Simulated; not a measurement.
# Al2O3: N on a O site, part 3 of 4

Aim: put N on a O site into a supercell of Al2O3, relax it, and see where its spin, its levels and any extra charge sit.

DFT PBE, scalar-relativistic, plane waves, PAW.

## 4. The neutral defect

Input file input.yaml:

```yaml
crystal:
  lattice:
    - [4.835558, 2.752169, 4.924533]
    - [4.835559, -2.752169, -4.924533]
    - [-4.835559, 8.256506, -4.924533]
  atoms:
    - { symbol: Al, position: [0.9861563666, 0.3671392054, 0.6862839296] }
    - { symbol: Al, position: [0.4845443001, 0.3689786271, 0.1862988644] }
    - { symbol: Al, position: [0.2347508516, 0.8709067037, 0.4375035798] }
    - { symbol: Al, position: [0.7352591052, 0.8694335261, 0.9373733223] }
    - { symbol: Al, position: [0.3193312676, 0.7003481693, 0.6862821123] }
    - { symbol: Al, position: [0.817563021, 0.7019789697, 0.1863200843] }
    - { symbol: Al, position: [0.5668333853, 0.2029801577, 0.4374608395] }
    - { symbol: Al, position: [0.0681348895, 0.2023503841, 0.9373679436] }
    - { symbol: Al, position: [0.025306293, 0.6207361408, 0.9765851153] }
    - { symbol: Al, position: [0.5200156533, 0.6201665238, 0.4723794623] }
    - { symbol: Al, position: [0.266803294, 0.1102999109, 0.7233414542], spin: 0.2 }
    - { symbol: Al, position: [0.7717776456, 0.1199850741, 0.2247124235] }
    - { symbol: Al, position: [0.3560879201, 0.9515234415, 0.9766049237] }
    - { symbol: Al, position: [0.8525123108, 0.9526365747, 0.4724071848] }
    - { symbol: Al, position: [0.613273344, 0.4567984453, 0.7232636696], spin: 0.2 }
    - { symbol: Al, position: [0.1049706284, 0.4531932098, 0.2247074561] }
    - { symbol: "N", position: [0.4929333726, 0.2243314093, 0.7169686581], spin: 0.56 }
    - { symbol: O, position: [0.9897804522, 0.2526144987, 0.2421383009] }
    - { symbol: O, position: [0.7375067392, 0.75197409, 0.4892145142] }
    - { symbol: O, position: [0.2458646249, 0.7533479973, 0.9989849365] }
    - { symbol: O, position: [0.8745377158, 0.4972397386, 0.7949766826], spin: 0.2 }
    - { symbol: O, position: [0.3664689856, 0.4921288776, 0.2921669485] }
    - { symbol: O, position: [0.1126021887, 0.9885508548, 0.5425492039], spin: 0.2 }
    - { symbol: O, position: [0.6180941228, 0.9931482893, 0.043653864] }
    - { symbol: O, position: [0.2980604594, 0.9207067631, 0.7950003963], spin: 0.2 }
    - { symbol: O, position: [0.800307881, 0.9259450449, 0.292176938] }
    - { symbol: O, position: [0.5542304312, 0.4301901589, 0.5424975041], spin: 0.2 }
    - { symbol: O, position: [0.050712874, 0.4258012818, 0.0436445038] }
    - { symbol: O, position: [0.8640019188, 0.7409308128, 0.0404046573] }
    - { symbol: O, position: [0.3610786468, 0.739188301, 0.5389986075] }
    - { symbol: O, position: [0.1124483776, 0.2382528045, 0.7902932358], spin: 0.2 }
    - { symbol: O, position: [0.6129715532, 0.2414921078, 0.2904911472] }
    - { symbol: O, position: [0.2996647132, 0.1766218333, 0.0403984171] }
    - { symbol: O, position: [0.8000198035, 0.1781563265, 0.5389955289] }
    - { symbol: O, position: [0.5522573845, 0.6780594176, 0.7902804557], spin: 0.2 }
    - { symbol: O, position: [0.0492578913, 0.6777822323, 0.2905259798] }
    - { symbol: O, position: [0.8857419514, 0.0013240269, 0.8868476412] }
    - { symbol: O, position: [0.3813695181, 0.0024543722, 0.3835862928] }
    - { symbol: O, position: [0.138876274, 0.4974818171, 0.6361483414] }
    - { symbol: O, position: [0.6347479098, 0.4995469042, 0.13406279] }
magnetization:
  spin_polarized: true
basis:
  ecutwfc: 420
  fft_grid_basis: typed
kpoints:
  mp_grid: { grid: [2, 2, 2] }
hamiltonian:
  xc: pbe
  pseudopotentials: { kind: paw }
scf:
  occupations: { method: gaussian, width: 0.05 }
output:
  forces: true
  stress: false
  eigenvalues: true
  bader: true
  write_density: true
  volumetric_format: npy
  populations: true
```

Started as:

```
$ dft run input.yaml --threads 4 --pin off --max-ram 10240MiB --backend cpu --events-out ev --progress --plain --runs-dir out
```

Output:

```text
Warning: RAYON_NUM_THREADS=4 ignored (pool sized by the plan → 4); use --threads N
[... 10 set-up lines as earlier in the session ...]
Crystal: 40 atoms, lattice volume = 524.296 Å³
Basis set: ecut = 420 eV, 10237 PW (Γ), exchange–correlation on 100×100×144 points (8 copies of the dense FFT grid, shifted against one another)
Bands: 137, of which v1, the nominal top of the filled ones, is band 96 counted from 1 (95 counted from 0)
[... 2 set-up lines as earlier in the session ...]
Magnetic group: BNS 1.1 (UNI 1), of the structure as read, at distance tolerance 8.1e-5 Å
k-points: 8
[... 7 set-up lines as earlier in the session ...]
Initial density: superposition of atomic densities (chi_scale 0.1, normalization cell, long waves kept (reshape's long-wave potential 0.32 eV rms))
Starting moments: Σ|m| = 2.16 μB on 9 of 40 sites
[... 2 set-up lines as earlier in the session ...]
SCF iter   1: F=—  HF=-22114.128020 eV  |F-HF|=—  |Δ(HF+E_count)|=         —  Δρ=6.74e-2 (↑5.80e-2 ↓6.74e-2)  dr2=9.69e1  dr2_m=3.51e-1  M=0.045 μB ∫|m|=0.296 μB  β_m=0.30  ethr=3.10e-3  ⟨swp⟩=6.0  Hψ=9155  notcnv=0  defer=219
preconditioner: auto → Kerker (q_TF=auto, 2.306 Å⁻¹)  [metal: Δε(μ)=0.041 eV  Ē_g=16.617 eV  σ=0.050 eV  W_gap=0.41  n_scr=110 (ndim 8)  ℏωp=22.4 eV  f_vac=0.024  D(μ)=21.70/eV (n_scr^D=184)]
spin=Collinear: Kerker preconditioning applied to the charge; magnetization (m = ρ↑ − ρ↓) channel mixes plain (no charge-response kernel on spin).
SCF iter   2: F=—  HF=-22096.303850 eV  |F-HF|=—  |Δ(HF+E_count)|=    1.78e1  Δρ=3.56e-2 (↑3.18e-2 ↓3.56e-2)  dr2=2.64e1  dr2_m=4.08e-1  M=1.000 μB ∫|m|=1.111 μB  β_m=0.30  ethr=3.10e-3  ⟨swp⟩=2.6  Hψ=4330  notcnv=0  defer=584
preconditioner: auto → Resta (q_TF=auto, 2.306 Å⁻¹)  ε∞=3.0  [insulator: Δε(μ)=0.305 eV  Ē_g=15.953 eV  σ=0.050 eV  W_gap=1.00  n_scr=110 (ndim 8)  ℏωp=22.4 eV  f_vac=0.022  D(μ)=0.00/eV (n_scr^D=0)  ε∞_Penn≈3.0]
spin=Collinear: Resta preconditioning applied to the charge; magnetization (m = ρ↑ − ρ↓) channel mixes plain (no charge-response kernel on spin).
SCF iter   3: F=—  HF=-22090.421493 eV  |F-HF|=—  |Δ(HF+E_count)|=    5.88e0  Δρ=2.55e-2 (↑2.09e-2 ↓2.55e-2)  dr2=1.67e1  dr2_m=1.57e-1  M=0.141 μB ∫|m|=0.331 μB  β_m=0.30  ethr=3.10e-3  ⟨swp⟩=3.0  Hψ=3463  notcnv=0  defer=584
SCF iter   4: F=—  HF=-22089.743076 eV  |F-HF|=—  |Δ(HF+E_count)|=   6.78e-1  Δρ=1.75e-2 (↑1.47e-2 ↓1.75e-2)  dr2=2.59e0  dr2_m=2.48e-1  M=1.000 μB ∫|m|=1.076 μB  β_m=0.30  ethr=3.10e-3  ⟨swp⟩=2.1  Hψ=2656  notcnv=0  defer=578
SCF iter   5: F=—  HF=-22089.669447 eV  |F-HF|=—  |Δ(HF+E_count)|=   7.36e-2  Δρ=7.87e-3 (↑5.41e-3 ↓7.87e-3)  dr2=2.39e-1  dr2_m=1.63e-1  M=1.000 μB ∫|m|=1.074 μB  β_m=0.30  ethr=1.36e-3  ⟨swp⟩=2.8  Hψ=3102  notcnv=0  defer=578
SCF iter   6: F=—  HF=-22089.800660 eV  |F-HF|=—  |Δ(HF+E_count)|=   1.31e-1  Δρ=5.52e-3 (↑4.23e-3 ↓5.52e-3)  dr2=9.61e-2  dr2_m=9.62e-2  M=1.000 μB ∫|m|=1.073 μB  β_m=0.30  ethr=1.25e-4  ⟨swp⟩=2.0  Hψ=3774  notcnv=0  defer=578
SCF iter   7: F=—  HF=-22089.878531 eV  |F-HF|=—  |Δ(HF+E_count)|=   7.79e-2  Δρ=3.72e-3 (↑3.41e-3 ↓3.72e-3)  dr2=2.59e-2  dr2_m=5.64e-2  M=1.000 μB ∫|m|=1.072 μB  β_m=0.30  ethr=5.03e-5  ⟨swp⟩=2.0  Hψ=2860  notcnv=0  defer=578
SCF iter   8: F=—  HF=-22089.912640 eV  |F-HF|=—  |Δ(HF+E_count)|=   3.41e-2  Δρ=2.65e-3 (↑2.54e-3 ↓2.65e-3)  dr2=3.31e-3  dr2_m=3.20e-2  M=1.000 μB ∫|m|=1.071 μB  β_m=0.30  ethr=1.36e-5  ⟨swp⟩=2.0  Hψ=3770  notcnv=0  defer=582
Mixer restart at iter 8: flushing history
spin-set hold released at iteration 8 (site moments contracting): the magnetisation degrees of freedom join the quasi-Newton model from the next iteration; the mixer history was flushed
SCF iter   9: F=—  HF=-22089.927814 eV  |F-HF|=—  |Δ(HF+E_count)|=   1.52e-2  Δρ=1.98e-3 (↑1.91e-3 ↓1.98e-3)  dr2=2.21e-3  dr2_m=1.79e-2  M=1.000 μB ∫|m|=1.071 μB  β_m=0.65  ethr=1.73e-6  ⟨swp⟩=2.0  Hψ=2778  notcnv=0  defer=582
SCF iter  10: F=—  HF=-22089.947628 eV  |F-HF|=—  |Δ(HF+E_count)|=   1.98e-2  Δρ=1.65e-4 (↑1.20e-4 ↓1.65e-4)  dr2=2.76e-4  dr2_m=4.11e-5  M=1.000 μB ∫|m|=1.074 μB  β_m=0.75  ethr=1.16e-6  ⟨swp⟩=3.0  Hψ=4243  notcnv=0  defer=582
SCF iter  11: F=—  HF=-22089.947699 eV  |F-HF|=—  |Δ(HF+E_count)|=   7.05e-5  Δρ=1.13e-4 (↑8.39e-5 ↓1.13e-4)  dr2=1.31e-4  dr2_m=1.35e-5  M=1.000 μB ∫|m|=1.074 μB  β_m=0.76  ethr=1.45e-7  ⟨swp⟩=2.0  Hψ=3318  notcnv=0  defer=582
SCF iter  12: F=—  HF=-22089.947708 eV  |F-HF|=—  |Δ(HF+E_count)|=   9.40e-6  Δρ=5.08e-5 (↑1.99e-5 ↓5.08e-5)  dr2=1.24e-5  dr2_m=3.84e-6  M=1.000 μB ∫|m|=1.074 μB  β_m=0.88  ethr=6.86e-8  ⟨swp⟩=2.0  Hψ=2866  notcnv=0  defer=582
SCF iter  13: F=—  HF=-22089.948344 eV  |F-HF|=—  |Δ(HF+E_count)|=   6.35e-4  Δρ=2.63e-5 (↑1.16e-5 ↓2.63e-5)  dr2=3.26e-6  dr2_m=9.81e-7  M=1.000 μB ∫|m|=1.074 μB  β_m=0.94  ethr=6.48e-9  ⟨swp⟩=2.4  Hψ=3257  notcnv=0  defer=582
SCF iter  14: F=—  HF=-22089.948346 eV  |F-HF|=—  |Δ(HF+E_count)|=   2.00e-6  Δρ=1.74e-5 (↑1.33e-5 ↓1.74e-5)  dr2=2.82e-6  dr2_m=3.17e-7  M=1.000 μB ∫|m|=1.074 μB  β_m=0.89  ethr=1.71e-9  ⟨swp⟩=2.5  Hψ=3147  notcnv=0  defer=582
SCF iter  15: F=—  HF=-22089.948346 eV  |F-HF|=—  |Δ(HF+E_count)|=   3.65e-8  Δρ=4.77e-6 (↑3.49e-6 ↓4.77e-6)  dr2=2.16e-7  dr2_m=2.30e-8  M=1.000 μB ∫|m|=1.074 μB  β_m=0.94  ethr=1.48e-9  ⟨swp⟩=2.2  Hψ=3075  notcnv=0  defer=582
SCF iter  16: F=—  HF=-22089.948346 eV  |F-HF|=—  |Δ(HF+E_count)|=   1.10e-7  Δρ=2.79e-6 (↑2.73e-6 ↓2.79e-6)  dr2=1.14e-7  dr2_m=2.40e-9  M=1.000 μB ∫|m|=1.074 μB  β_m=0.84  ethr=5.24e-11  ⟨swp⟩=17.9  Hψ=14772  notcnv=0
SCF iter  17: F=-22089.948346 eV  HF=-22089.948346 eV  |F-HF|=2.27e-9  |Δ(HF+E_count)|=   1.00e-8  Δρ=8.71e-7 (↑7.46e-7 ↓8.71e-7)  dr2=1.11e-8  dr2_m=4.75e-10  M=1.000 μB ∫|m|=1.074 μB  ethr=5.24e-11  ⟨swp⟩=4.2  Hψ=5849  notcnv=0
SCF 1 converged in 17 iterations: F = -22089.948346 eV  dr2 = 1.11e-8
SCF converged after 17 iterations
Magnetization: 1.0000 μB (96.0000 up, 95.0000 down)
Absolute magnetization: 1.0757 μB (∫|ρ↑−ρ↓|, with the PAW one-centre terms)
Spin contamination: 0.0030 ħ² per cell (⟨S²⟩ above its minimum at these occupations)
Per-site moments (μB) at R_I (Å): [(9.928690912900192e-6, 0.6960909660629643), (4.931688828446662e-6, 0.6976720838802655), (-0.00012017318762448167, 0.6972361757214603), (-2.0816074709448367e-5, 0.6952933942333454), (1.0004128924055979e-5, 0.6960753950743197), (4.933890603885188e-6, 0.6976597265641511), (-0.00012001555806861318, 0.697242384875377), (-2.085778496669862e-5, 0.6952938610070662), (-2.1921359282631287e-5, 0.6957421462227056), (0.0002448357465293153, 0.6951533897101901), (-4.9835258001749766e-5, 0.7393106540073595), (2.738287281052179e-6, 0.6965722862557276), (-2.1899741516758726e-5, 0.6957525128400356), (0.0002450935416051577, 0.6951486059267058), (-4.9425978241660835e-5, 0.739282126126689), (2.7386740332480132e-6, 0.6965714800265321), (0.5585290786928075, 0.739458366351653), (-1.3198508184501929e-5, 0.6965714800265321), (0.0014536142453906676, 0.6951486059267058), (0.0004729290935527974, 0.6957421462227056), (0.007023011667643109, 0.7397073434166389), (0.00015915170024719268, 0.738289163994282), (0.016001528190811385, 0.7377722026129834), (0.0002137506851973075, 0.7380576709080805), (0.007002913293996068, 0.7396753642288713), (0.00015920083221870844, 0.7382881510184296), (0.01598666689602592, 0.7377848277448587), (0.000213968329915702, 0.7380475938386177), (0.00019940651702032516, 0.739131151509919), (-0.0003548120131348228, 0.7368646534022373), (-0.0007217890429100062, 0.7393106540073595), (7.353925513586335e-5, 0.7385212796161181), (0.00019921982800129277, 0.7391134027400347), (-0.0003552442278501203, 0.7368734846147494), (-0.0007210484753649391, 0.739282126126689), (7.370300882605874e-5, 0.7385462521976159), (0.003044117432511893, 0.6952933942333454), (0.010822751609070902, 0.6972361757214603), (0.005116637259081411, 0.6960753950743197), (0.0015067664196453782, 0.6976597265641511)]
Free energy (F): -22089.948346 eV
Harris-Foulkes:  -22089.948346 eV  (|F-HF|=2.27e-9)
Internal energy: -22089.948346 eV  (E = F + TS)
E sigma→0 (E₀):  -22089.948346 eV
Fermi energy:    4.328149 eV
--- Per-component energies (eV) ---
  E_band       = -677.859799
  E_kinetic    = 4631.902900
  E_local      = -11537.317068  (includes V_loc(G=0)·N_el)
  E_nonlocal   = 1311.713969
  E_hartree    = 4285.897193
  E_xc         = -2415.939098
  E_vxc        = -2733.680193  (∫ρ·V_xc dr)
  E_paw        = -11262.338393  (= ΣΔE_a)
  E_vpaw       = -922.337110  (= ΣTr[D̂ρ^β])
  E_aug_tail   = 0.058302  (compensation charges beyond the density's cutoff)
  E_ewald      = -7103.926152
  E_smearing   = -0.000000  (= −TS)
  E_closure    = 0.000000  (closes the sum)
  Σ components = -22089.948346   (vs F -22089.948346, Δ=0.00e0)
--- Forces (eV/Å), atoms counted from 1 ---
  atom   1  Al    -0.00214237    -0.01469653     0.00742853
  atom   2  Al     0.00136926     0.01042687    -0.00393297
  atom   3  Al     0.01348073     0.00737160    -0.01052650
  atom   4  Al    -0.00351671     0.00447854    -0.00702550
  atom   5  Al     0.00598202    -0.01221323     0.01087279
  atom   6  Al     0.00102552     0.01015185    -0.00381613
  atom   7  Al    -0.01511621     0.00841754    -0.01287104
  atom   8  Al     0.00085734     0.00649080    -0.00664409
  atom   9  Al    -0.00968369     0.01706084    -0.00840466
  atom  10  Al     0.00273770     0.00335614     0.01666705
  atom  11  Al     0.00535286    -0.03220550     0.00367661
  atom  12  Al     0.00012649     0.00977929    -0.00221964
  atom  13  Al     0.00964931     0.01812961    -0.00494952
  atom  14  Al    -0.00345358     0.00108554     0.01739978
  atom  15  Al    -0.00459637    -0.02731956     0.00059452
  atom  16  Al    -0.00033966     0.01064907    -0.00490900
  atom  17  N     -0.00251151     0.00646655    -0.02410294
  atom  18  O     -0.00021952     0.00183558    -0.00227240
  atom  19  O     -0.00048695     0.00482329    -0.00533711
  atom  20  O      0.00093753    -0.00765689     0.00186553
  atom  21  O     -0.01308164    -0.00896432     0.00309177
  atom  22  O     -0.00194433    -0.00779571     0.00140428
  atom  23  O     -0.00001713     0.01105055    -0.00130960
  atom  24  O     -0.00352378    -0.01364017     0.00053902
  atom  25  O      0.01120261    -0.00883696     0.00049872
  atom  26  O      0.00246175    -0.00629471    -0.00059394
  atom  27  O      0.00053733     0.00942321     0.00047849
  atom  28  O      0.00287728    -0.01301968     0.00199698
  atom  29  O     -0.00381980    -0.00623254     0.00672933
  atom  30  O     -0.00918038     0.01136182    -0.01341345
  atom  31  O      0.02713260     0.01266249     0.01013845
  atom  32  O      0.00093786     0.00095747     0.00132471
  atom  33  O      0.00534003    -0.00575638     0.00639043
  atom  34  O      0.00985588     0.01234029    -0.01138875
  atom  35  O     -0.02624581     0.01197333     0.00895222
  atom  36  O     -0.00168102     0.00022071     0.00210847
  atom  37  O      0.00053953    -0.00965153     0.00350962
  atom  38  O      0.00055430    -0.01947750     0.01867702
  atom  39  O     -0.00024981     0.00806801    -0.00112852
  atom  40  O     -0.00107885    -0.00476049     0.00050402
  max |Σ_I F_I| component: 6.88e-5 eV/Å
--- Band table (eV; the first three rows and the last of 16) ---
  k-point 0 ↑: bands = ["-15.8026", "-15.2808", "-15.2623", "-15.2449", "-15.2324", "-15.2144", "-15.1870", "-14.6990", "-14.6976", "-14.6628", "-14.6472", "-14.6454", "-14.6334", "-14.6316", "-14.5964", "-14.5471", "-13.1269", "-13.1060", "-13.0972", "-13.0710", "-13.0465", "-13.0267", "-13.0152", "-9.0305", "-3.3094", "-3.2184", "-3.1737", "-3.0189", "-2.9938", "-2.9712", "-2.9373", "-2.6756", "-2.6590", "-2.1726", "-2.1305", "-1.9356", "-1.9003", "-1.7378", "-1.7327", "-1.7194", "-1.6037", "-1.5756", "-1.5267", "-1.4785", "-1.3807", "-1.2977", "-0.7850", "-0.7557", "-0.5319", "-0.4855", "-0.4835", "-0.4781", "-0.4674", "-0.4530", "-0.3230", "-0.3115", "-0.1912", "-0.1527", "-0.0686", "0.0050", "0.1272", "0.1663", "0.2396", "0.3288", "0.3455", "0.4341", "0.4567", "0.5267", "0.7895", "0.8049", "1.0046", "1.0581", "1.1166", "1.2090", "1.2217", "1.2294", "1.3633", "1.3754", "1.4538", "1.7872", "1.9129", "1.9992", "2.0235", "2.0413", "2.1269", "2.2389", "2.2600", "2.3299", "2.4280", "2.4557", "2.4743", "2.5727", "2.5972", "2.6507", "2.7964", "3.4218", "7.0850", "9.4342", "9.5079", "10.2419", "10.3033", "10.4190", "10.5459", "10.8005", "10.8494", "10.9052", "11.0017", "11.2030", "11.2536", "11.2655", "11.5544", "11.6094", "11.6784", "11.7222", "11.7877", "11.9166", "11.9299", "12.0107", "12.1529", "12.2823", "12.5101", "12.5254", "12.7015", "12.8112", "12.8462", "12.9364", "12.9596", "13.2757", "13.4010", "13.5537", "13.7213", "13.7620", "13.7877", "13.8152", "13.8725", "14.0064", "14.1139"]
[... 3 lines left out ...]
--- Löwdin populations: 40 sites ---
  site symbol       q [e]    m [muB]
     0     Al      1.6030    -0.0005
     1     Al      1.6062    -0.0001
     2     Al      1.6071    -0.0024
     3     Al      1.6075    -0.0004
     4     Al      1.6030    -0.0005
     5     Al      1.6062    -0.0001
     6     Al      1.6071    -0.0024
     7     Al      1.6075    -0.0004
     8     Al      1.6067    -0.0003
     9     Al      1.6061    -0.0000
    10     Al      1.6827     0.0045
    11     Al      1.6060    -0.0000
    12     Al      1.6067    -0.0003
    13     Al      1.6062    -0.0000
    14     Al      1.6827     0.0045
    15     Al      1.6060     0.0000
    16      N      5.7407     0.9141
    17      O      6.8776    -0.0000
    18      O      6.8785     0.0019
    19      O      6.8781     0.0006
    20      O      6.8520     0.0083
    21      O      6.8561     0.0002
    22      O      6.8512     0.0186
    23      O      6.8560     0.0002
    24      O      6.8521     0.0083
    25      O      6.8561     0.0002
    26      O      6.8512     0.0186
    27      O      6.8560     0.0002
    28      O      6.8565     0.0002
    29      O      6.8555    -0.0004
    30      O      6.8555    -0.0008
    31      O      6.8551     0.0001
    32      O      6.8565     0.0002
    33      O      6.8555    -0.0004
    34      O      6.8555    -0.0008
    35      O      6.8550     0.0001
    36      O      6.8784     0.0037
    37      O      6.8733     0.0136
    38      O      6.8772     0.0063
    39      O      6.8785     0.0017
  spilling = 0.008332 (of n_electrons = 191.000000)
--- Bader charges: 40 sites ---
  site symbol  charge [e]  shift [e]    m [muB]
     0     Al      2.5322     0.0023     0.0000
     1     Al      2.5315     0.0023     0.0000
     2     Al      2.5323     0.0022    -0.0004
     3     Al      2.5319     0.0023    -0.0001
     4     Al      2.5322     0.0023     0.0000
     5     Al      2.5315     0.0023     0.0000
     6     Al      2.5324     0.0022    -0.0004
     7     Al      2.5319     0.0023    -0.0001
     8     Al      2.5315     0.0023     0.0000
     9     Al      2.5318     0.0023     0.0005
    10     Al      2.5004     0.0022     0.0022
    11     Al      2.5316     0.0023     0.0000
    12     Al      2.5316     0.0023     0.0000
    13     Al      2.5318     0.0023     0.0005
    14     Al      2.5004     0.0022     0.0022
    15     Al      2.5316     0.0023     0.0000
    16      N     -1.6034     0.0016     0.9088
    17      O     -1.6566     0.0021     0.0000
    18      O     -1.6564     0.0021     0.0019
    19      O     -1.6560     0.0021     0.0006
    20      O     -1.7035     0.0013     0.0092
    21      O     -1.7035     0.0013     0.0002
    22      O     -1.6975     0.0013     0.0209
    23      O     -1.7042     0.0012     0.0005
    24      O     -1.7035     0.0013     0.0092
    25      O     -1.7034     0.0012     0.0002
    26      O     -1.6975     0.0013     0.0209
    27      O     -1.7042     0.0012     0.0005
    28      O     -1.7038     0.0012     0.0003
    29      O     -1.7043     0.0013    -0.0011
    30      O     -1.7080     0.0013    -0.0014
    31      O     -1.7024     0.0012     0.0002
    32      O     -1.7038     0.0012     0.0003
    33      O     -1.7044     0.0013    -0.0011
    34      O     -1.7079     0.0013    -0.0014
    35      O     -1.7024     0.0012     0.0002
    36      O     -1.6564     0.0021     0.0046
    37      O     -1.6520     0.0021     0.0137
    38      O     -1.6539     0.0021     0.0065
    39      O     -1.6575     0.0021     0.0024
  estimated error of the sums over rays = 5.1e-4 e
```

Wall time 4 min (4 threads of Arm Neoverse N1, shared host); peak memory 2.1 GiB.

Spin density, up less down.

Spin density, up less down in a lattice plane of the grid's cell (edges 7.43 and 10.76 Å, at 0.238 of the third edge), which holds N and O.

Ten even steps from ' ' (-0.01 e/Å³) to '@' (0.90 e/Å³):
```
                                
                                
                                
                ::::..          
                @@##..          
            ..##**              
            ..==::              
                                
                                
                                
                                
                                
                                
                                
                                
                                
                                
                                
                                
                                
```
Columns run along the first of these edges and rows up along the second, over one cell in 16 and 20 even steps from the bottom left corner. Atoms in the plane (fractional): N at (0.49, 0.72), O at (0.99, 0.24), O at (0.11, 0.79), O at (0.61, 0.29).

**What does the spin density show?**

The supercell carries 1.0 μB.
The unpaired spin is localised: over 95 % lies on the atoms within 3.2 Å of the site, which are 20 % of all atoms; mostly on the N atom at the site (90 %).

Density of the defect cell less that of the perfect one in a lattice plane of the grid's cell (edges 7.43 and 10.76 Å, at 0.238 of the third edge), which holds N and O.

Ten even steps from '0' (-3.49 e/Å³) to '9' (1.08 e/Å³):
```
7777777777777777
7777777777777777
7777777777777777
7777777667777777
7777776207877777
7777776379877777
7777777788777777
7777777777777777
7777777777777777
7777777777777777
7777777777777777
7777777777777777
7777777777777777
8877777777777777
9877777777777777
7777777777777775
7777777777777777
7777787777777777
7777777777777777
7777777777777777
```
Columns run along the first of these edges and rows up along the second, over one cell in 16 and 20 even steps from the bottom left corner. Atoms in the plane (fractional): N at (0.49, 0.72), O at (0.99, 0.24), O at (0.11, 0.79), O at (0.61, 0.29).

[end of part 3 of 4]
